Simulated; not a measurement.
# HCl: two normal modes frozen in, part 4 of 4

A grid of calculations on HCl (Fm-3m, No. 225; 2 atoms in the cell), to see where the energy is lowest and how it rises around there.

DFT PBEsol, scalar-relativistic, plane waves, PAW. The steps go on from the part before.

## (17) The map

21 points were computed, 100 more follow by symmetry. Energies in eV, from the relaxed high-symmetry cell:

| amplitude of mode 2 (1219i cm⁻¹), largest displacement (Å) ↓, amplitude of mode 1 (1219i cm⁻¹), largest displacement (Å) → | −0.60 | −0.48 | −0.36 | −0.24 | −0.12 | 0.00 | 0.12 | 0.24 | 0.36 | 0.48 | 0.60 |
| --- | --- | --- | --- | --- | --- | --- | --- | --- | --- | --- | --- |
| 0.60 | −1.12 | −1.05 | −1.02 | −1.01 | −1.00 | −1.00 | −1.00 | −1.01 | −1.02 | −1.05 | −1.12 |
| 0.48 | −1.05 | −0.89 | −0.78 | −0.71 | −0.68 | −0.67 | −0.68 | −0.71 | −0.78 | −0.89 | −1.05 |
| 0.36 | −1.02 | −0.78 | −0.60 | −0.47 | −0.40 | −0.38 | −0.40 | −0.47 | −0.60 | −0.78 | −1.02 |
| 0.24 | −1.01 | −0.71 | −0.47 | −0.30 | −0.20 | −0.17 | −0.20 | −0.30 | −0.47 | −0.71 | −1.01 |
| 0.12 | −1.00 | −0.68 | −0.40 | −0.20 | −0.08 | −0.04 | −0.08 | −0.20 | −0.40 | −0.68 | −1.00 |
| 0.00 | −1.00 | −0.67 | −0.38 | −0.17 | −0.04 | 0.00 | −0.04 | −0.17 | −0.38 | −0.67 | −1.00 |
| −0.12 | −1.00 | −0.68 | −0.40 | −0.20 | −0.08 | −0.04 | −0.08 | −0.20 | −0.40 | −0.68 | −1.00 |
| −0.24 | −1.01 | −0.71 | −0.47 | −0.30 | −0.20 | −0.17 | −0.20 | −0.30 | −0.47 | −0.71 | −1.01 |
| −0.36 | −1.02 | −0.78 | −0.60 | −0.47 | −0.40 | −0.38 | −0.40 | −0.47 | −0.60 | −0.78 | −1.02 |
| −0.48 | −1.05 | −0.89 | −0.78 | −0.71 | −0.68 | −0.67 | −0.68 | −0.71 | −0.78 | −0.89 | −1.05 |
| −0.60 | −1.12 | −1.05 | −1.02 | −1.01 | −1.00 | −1.00 | −1.00 | −1.01 | −1.02 | −1.05 | −1.12 |

Geometry at the lowest point:

```xyz
2
Lattice="0.000 2.222 2.222 2.222 0.000 2.222 2.222 2.222 0.000" Properties=species:S:1:pos:R:3 pbc="T T T"
H    -0.600   -0.600    0.000
Cl    2.239    2.239    2.222
```

On the same grid, band gap on the k-mesh (eV):

```tsv
amplitude of mode 2 (1219i cm⁻¹), largest displacement (Å) ↓, amplitude of mode 1 (1219i cm⁻¹), largest displacement (Å) →	−0.60	−0.48	−0.36	−0.24	−0.12	0.00	0.12	0.24	0.36	0.48	0.60
0.60	1.05	1.09	1.16	1.02	0.78	0.70	0.78	1.02	1.16	1.09	1.05
0.48	1.09	0.88	0.72	0.44	0.00	0.00	0.00	0.44	0.72	0.88	1.09
0.36	1.16	0.72	0.38	0.00	0.00	0.00	0.00	0.00	0.38	0.72	1.16
0.24	1.02	0.44	0.00	0.00	0.00	0.00	0.00	0.00	0.00	0.44	1.02
0.12	0.78	0.00	0.00	0.00	0.00	0.00	0.00	0.00	0.00	0.00	0.78
0.00	0.70	0.00	0.00	0.00	0.00	0.00	0.00	0.00	0.00	0.00	0.70
−0.12	0.78	0.00	0.00	0.00	0.00	0.00	0.00	0.00	0.00	0.00	0.78
−0.24	1.02	0.44	0.00	0.00	0.00	0.00	0.00	0.00	0.00	0.44	1.02
−0.36	1.16	0.72	0.38	0.00	0.00	0.00	0.00	0.00	0.38	0.72	1.16
−0.48	1.09	0.88	0.72	0.44	0.00	0.00	0.00	0.44	0.72	0.88	1.09
−0.60	1.05	1.09	1.16	1.02	0.78	0.70	0.78	1.02	1.16	1.09	1.05
```

## (18) All atoms set free at the map's lowest point

File input.yaml:

```yaml
crystal:
  lattice:
    - [0.0, 2.2215638691, 2.2215638691]
    - [2.2215638691, 0.0, 2.2215638691]
    - [2.2215638691, 2.2215638691, 0.0]
  atoms:
    - { symbol: H, position: [0.0, 0.0, -0.2700800136] }
    - { symbol: Cl, position: [0.5, 0.5, 0.5076795671] }
basis:
  ecutwfc: 520.0
kpoints:
  mp_grid: { grid: [18, 18, 18] }
hamiltonian:
  xc: pbesol
scf:
  occupations: { method: fermi_dirac, width: 0.05 }
output:
  forces: true
  stress: true
  eigenvalues: true
relax:
  adjacent_minimum: "off"
  f_tol: 0.01
  max_steps: 50
```

On the command line:

```
dft run input.yaml --threads 1 --pin off --max-ram 2048MiB --backend cpu --events-out ev --progress --plain --runs-dir out
```

Standard output, cut to the lines that bear on the results:

```text
Warning: output.stress: scf.convergence.dr2_threshold = 1e-7 eV (the SCF's general default) is looser than the 2e-10 eV advised for a printed stress (1e-10 eV for each atom of the cell: 2). What an SCF threshold leaves in a stress goes as its square root, and in the free energy as the [...]
Warning: RAYON_NUM_THREADS=1 ignored (pool sized by the plan → 1); use --threads N
[...]
Pseudopotentials: kind: paw
Pseudopotential: H, paw, valence charge 1, recommended cutoff 420 eV (normal), H.paw
Pseudopotential: Cl, paw, valence charge 7, recommended cutoff 420 eV (normal), Cl.paw
[...]
--- Stress (GPa, compression-positive) ---
        2.391377      15.373952       0.000000
       15.373952       2.391377       0.000000
        0.000000       0.000000      17.086475
  P = ⅓ Tr σ = 7.2897 GPa (72.897 kbar)
--- Band table (eV; the first three rows and the last of 865) ---
  k-point 0: bands = ["-12.0986", "3.5466", "4.2962", "4.9152", "7.5206", "13.9351", "16.8340", "16.9471"]
[...]
--- Relaxed structure (4 steps of the walk, 4 accepted, 0 SCFs on fresh bases) ---
  F+E_penalty+E_count = -1076.53521557 eV   max|allowed force component| = 7.069e-4 eV/Å
  atoms:
    - { symbol: H, position: [0.0, 0.0, -0.31371793735939996] }
    - { symbol: Cl, position: [0.49999999999999994, 0.49999999999999994, 0.5513174908593999] }
```

It took 63 s on 1 thread of Arm Neoverse V2, shared host; peak memory 0.61 GiB.

The steps of the relaxation:

| step | E - E(step 1) (eV/cell) | largest force component (eV/Å) |
| --- | --- | --- |
| 1 | 0.0000 | 0.7093 |
| 2 | -0.1300 | 0.1054 |
| 3 | -0.1333 | 0.0186 |
| 4 | -0.1334 | 0.0007 |

Step 1 is the start.

## (19) Results

What follows sums up all 4 parts. Changes of volume or cell count from the first structure of part 1.

```
                   quantity                                                                               value
relaxed cell (conventional)           a = 4.443 Å, b = 4.443 Å, c = 4.443 Å, α = 90.00°, β = 90.00°, γ = 90.00°
       space group (0.01 Å)                                                                     Fm-3m (No. 225)
                     volume                                                                       10.96 Å³/atom
               lowest point                                                        (−0.60 Å, −0.60 Å), −1.12 eV
     highest computed point                                          (0.00 Å, 0.00 Å), 1.12 eV above the lowest
                      modes                                                              6 from 1219i to 0 cm⁻¹
band gap on the k-mesh (eV)  0.00 at (−0.48 Å, −0.12 Å) to 1.16 at (−0.60 Å, −0.36 Å); 1.05 at the lowest point
        time for all points                                                    5.4 min on 1 thread, shared host
```

**Reading.** The volume changed by -47 %, so the start was far from this level's equilibrium or the structure changed its character. A change this large, from a start under high stress, points beyond the functional: the entry may be disordered, lack atoms or hold sites in another order than in this ordered cell, or the electronic state differs. 3 modes are unstable at this geometry, the strongest at 1219i cm⁻¹. The lowest computed point is at (−0.60 Å, −0.60 Å), −1.12 eV from the relaxed high-symmetry cell. It lies at the edge of the scanned range, so the true minimum may lie outside. Relaxing all atoms from the lowest point lowers the energy by a further 0.13 eV. The highest computed point, (0.00 Å, 0.00 Å), lies 1.12 eV above the lowest. The gap closes in part of the range. With the other coordinates free, the energies away from the reference would be the same or lower. The reference is no minimum along the unstable mode, and wells on the map were not tested along the other modes. Spin polarisation is off in the runs that give these values; a magnetic solution could lie lower.

These are semilocal Kohn-Sham gaps, which aren't the measured quantity. Such gaps usually fall short of the measured ones.
